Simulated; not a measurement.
# VH3N2Cl2: inputs that go wrong

Aim: try 4 inputs for VH3N2Cl2 as typed, read how each ends, and find what has to change.

The runs use an electronic-structure code, Gaussian basis; the settings change from run to run.

### Step 1. The geometry

The structure was relaxed beforehand with PBE0-D4/def2-TZVP.

SMILES `[NH]=[V]([NH2])([Cl])[Cl]`, 8 atoms, charge 0, spin multiplicity 1.

Atoms are counted from 1 here; the program's logs count them from 0.

Bond lengths: N1–V2 1.595 Å, N1–H6 1.013 Å, V2–N3 1.798 Å, V2–Cl4 2.166 Å, V2–Cl5 2.166 Å, N3–H7 1.007 Å, N3–H8 1.013 Å. Angles: V2–N1–H6 169.0°, N1–V2–N3 103.8°, N1–V2–Cl4 110.1°, N1–V2–Cl5 110.1°, N3–V2–Cl4 110.6°, N3–V2–Cl5 110.6°, Cl4–V2–Cl5 111.3°, V2–N3–H7 127.5°, V2–N3–H8 120.0°, H7–N3–H8 112.5°.

### Step 2. Try 1

The input, in.yaml:

```yaml
crystal:
  periodic: [false, false, false]
  atoms:
    - {symbol: N, position_ang: [-0.797322, 1.036531, 0.808182]}
    - {symbol: V, position_ang: [-0.133092, 0.288338, -0.433420]}
    - {symbol: N, position_ang: [0.714868, -1.110362, 0.312775]}
    - {symbol: Cl, position_ang: [-1.668664, -0.391232, -1.801841]}
    - {symbol: Cl, position_ang: [1.280195, 1.598225, -1.422941]}
    - {symbol: H, position_ang: [-1.285807, 1.635838, 1.462020]}
    - {symbol: H, position_ang: [0.753613, -1.353834, 1.289540]}
    - {symbol: H, position_ang: [1.228407, -1.760605, -0.270314]}
basis:
  gaussian: {orbitals: def2-SVPD, fitting: {mean_field: cc-pVTZ-jkfit}, nuclear_model: gaussian}
hamiltonian: {xc: {name: SVWN5}}
scf: {lower_state_search: full}
output: {forces: true}
```

The run is started by

```console
$ dft run in.yaml --threads 4 --pin off --events-out ev --progress --plain --max-ram 10444MiB
```

The log of the run:

```text
Functional definition: SVWN5
  name "SVWN5"
  cite "Dirac, Proc. Camb. Phil. Soc. 26, 376 (1930) doi:10.1017/S0305004100016108"
  cite "Slater, Phys. Rev. 81, 385 (1951) doi:10.1103/PhysRev.81.385"
  cite "Vosko, Wilk & Nusair, Can. J. Phys. 58, 1200 (1980) doi:10.1139/p80-159"
  exchange = slater_x
  correlation = vwn5_c
Error: <dir> the basis set cc-pVTZ-JKFIT has no functions for V
```

Run time: 0.05 s. Hardware: 4 threads of Arm Neoverse V1, shared host.

Diagnosis: The program refused the input. The fitting set named has no entry for an element of this molecule. Cure: take def2-universal-jkfit, or leave the fitting key out.

### Step 3. Try 2

The input, in.yaml:

```yaml
crystal:
  periodic: [false, false, false]
  atoms:
    - {symbol: N, position_ang: [-0.996652, 1.295664, 1.010227]}
    - {symbol: V, position_ang: [-0.166365, 0.360423, -0.541775]}
    - {symbol: N, position_ang: [0.893585, -1.387952, 0.390969]}
    - {symbol: Cl, position_ang: [-2.085830, -0.489040, -2.252301]}
    - {symbol: Cl, position_ang: [1.600244, 1.997782, -1.778676]}
    - {symbol: H, position_ang: [-1.607259, 2.044798, 1.827525]}
    - {symbol: H, position_ang: [0.942016, -1.692292, 1.611925]}
    - {symbol: H, position_ang: [1.535508, -2.200756, -0.337892]}
basis:
  gaussian: {orbitals: 6-31G}
magnetization: {spin_polarized: true, initial_magnetization: 2}
hamiltonian: {xc: {name: B2PLYP}, dispersion: d2}
accuracy: high
output: {forces: true}
```

Launched as before.

The log of the run:

```text
Error: YAML parse error: error: line 15 column 47: hamiltonian.dispersion: `d2` is not `none`, `rvv10`, `d3bj`, `d3bjatm`, `d4` or a map `{method: …, s8: …, a1: …, a2_bohr: …}` (numbers without units, a2 in bohr) or `{method: …, functional: …}`
  --> <input>:15:47
   |
13 |   gaussian: {orbitals: 6-31G}
14 | magnetization: {spin_polarized: true, initial_magnetization: 2}
15 | hamiltonian: {xc: {name: B2PLYP}, dispersion: d2}
   |                                               ^ hamiltonian.dispersion: `d2` is not `none`, `rvv10`, `d3bj`, `d3bjatm`, `d4` or a map `{method: …, s8: …, a1: …, a2_bohr: …}` (numbers without units, a2 in bohr) or `{method: …, functional: …}`
16 | accuracy: high
17 | output: {forces: true}
   |
```

Wall time 0.05 s (4 threads of Arm Neoverse V1, shared host).

**Diagnosis.** Refused before any calculation. d2 isn't among the dispersion terms that the program offers. It also asks for charge 0 and multiplicity 3, another species or state than the molecule above. Its coordinates are also moved off the relaxed structure. Fix: name d3bj, d3bjatm, d4 or rvv10, or leave the key out.

### Step 4. Try 3

The input, in.yaml:

```yaml
crystal:
  periodic: [false, false, false]
  atoms:
    - {symbol: N, position_ang: [-1.754108, 2.280369, 1.777999]}
    - {symbol: V, position_ang: [-0.292802, 0.634344, -0.953523]}
    - {symbol: N, position_ang: [1.572710, -2.442796, 0.688105]}
    - {symbol: Cl, position_ang: [-3.671061, -0.860711, -3.964050]}
    - {symbol: Cl, position_ang: [2.816429, 3.516096, -3.130470]}
    - {symbol: H, position_ang: [-2.828775, 3.598844, 3.216444]}
    - {symbol: H, position_ang: [1.657948, -2.978435, 2.836988]}
    - {symbol: H, position_ang: [2.702495, -3.873330, -0.594691]}
basis:
  gaussian: {orbitals: def2-mTZVPP}
hamiltonian: {xc: {name: B2PLYP}}
```

The command is unchanged.

The log of the run:

```text
Functional definition: B2PLYP
  name "B2PLYP"
  cite "Grimme, J. Chem. Phys. 124, 034108 (2006) doi:10.1063/1.2148954"
  cite "Becke, Phys. Rev. A 38, 3098 (1988) doi:10.1103/PhysRevA.38.3098"
  cite "Lee, Yang & Parr, Phys. Rev. B 37, 785 (1988) doi:10.1103/PhysRevB.37.785"
  parameter a = 0.53
  parameter c = 0.27
  exchange = (1 - a)*b88_x + a*exact_x
  correlation = (1 - c)*lyp_c + c*(mp2_os + mp2_ss)
1402 factors; integrals over basis functions are off by at most 8.6e-4 eV
mean field evaluation 1: about -53580.9780 eV, gradient 1.4e2 eV
mean field evaluation 2: about -53580.9860 eV, gradient 1.4e2 eV
mean field evaluation 4: about -51915.2625 eV, gradient 8.6e2 eV
mean field evaluation 8: about -53693.9244 eV, gradient 1.6e1 eV
mean field evaluation 16: about -53705.0464 eV, gradient 3.6e0 eV
mean field evaluation 32: about -53705.1882 eV, gradient 2.8e-2 eV
mean field evaluation 64: about -53705.1869 eV, gradient 3.4e-1 eV
mean field evaluation 96: about -53705.1837 eV, gradient 5.7e-1 eV
mean field evaluation 128: about -53702.6106 eV, gradient 2.2e1 eV
mean field evaluation 160: about -53705.1881 eV, gradient 5.5e-2 eV
mean field evaluation 192: about -53702.6049 eV, gradient 8.3e0 eV
mean field evaluation 224: about -53703.5406 eV, gradient 1.1e1 eV
mean field evaluation 256: about -53705.1860 eV, gradient 4.4e-2 eV
Error: SIGTERM received: run cancelled behind 287 evaluations of the mean field
```

Run time: 91 s. Hardware: 4 threads of Arm Neoverse V1, shared host.

What is wrong: The run hit its time limit. The geometry is stretched to more than twice its size. The shortest distance is 2.22 Å (N3–H7), against 1.01 Å in the relaxed molecule. To mend it, use the relaxed coordinates.

### Step 5. Try 4

The input, in.yaml:

```yaml
crystal:
  periodic: [false, false, false]
  atoms:
    - {symbol: N, position_ang: [-0.738410, 1.146078, 0.920726]}
    - {symbol: V, position_ang: [-0.105602, 0.652338, -0.550914]}
    - {symbol: N, position_ang: [0.870281, -1.067363, 0.238268]}
    - {symbol: Cl, position_ang: [-1.622035, -0.269373, -1.910913]}
    - {symbol: Cl, position_ang: [1.129309, 1.482287, -1.538486]}
    - {symbol: H, position_ang: [-1.207584, 1.843193, 1.455466]}
    - {symbol: H, position_ang: [0.732801, -1.362630, 1.346246]}
    - {symbol: H, position_ang: [1.190669, -1.833022, -0.417040]}
basis:
  gaussian: {orbitals: def2-TZVPP, point_charges: [{charge: 1.00, position_ang: [3.773, 0.912, 0.697]}]}
magnetization: {spin_polarized: true, initial_magnetization: 2}
hamiltonian: {xc: {name: HF}}
correlation: {method: mp2, frozen_orbitals: {N: 9}}
output: {forces: true}
```

Same command.

The log of the run:

```text
Functional definition: HF
  name "HF"
  cite "Fock, Z. Phys. 61, 126 (1930) doi:10.1007/BF01340294"
  parent pbe
  exchange = exact_x
  correlation = 0
Error: "frozen_orbitals" has no count for V
```

Wall time 0.05 s (4 threads of Arm Neoverse V1, shared host).

**Diagnosis.** The program refused the input. Frozen orbitals are typed for one element alone, and the program wants a count for each. It also asks for charge 0 and multiplicity 3, another species or state than the molecule above. Its coordinates are also moved off the relaxed structure. Fix: leave frozen_orbitals out, or give every element a count that its core really has.

### Step 6. Summary

```csv
try,level,ended,cause,time
1,SVWN5/def2-SVPD,refused,the fitting set named has no entry for an element of this molecule,0.05 s
2,B2PLYP/6-31G,refused,d2 isn't among the dispersion terms that the program offers,0.05 s
3,B2PLYP/def2-mTZVPP,timeout,the geometry is stretched to more than twice its size,91 s
4,MP2/def2-TZVPP,refused,"frozen orbitals are typed for one element alone, and the program wants a count for each",0.05 s
```

In words: 3 refused, 1 timeout. A refusal costs no computing time.
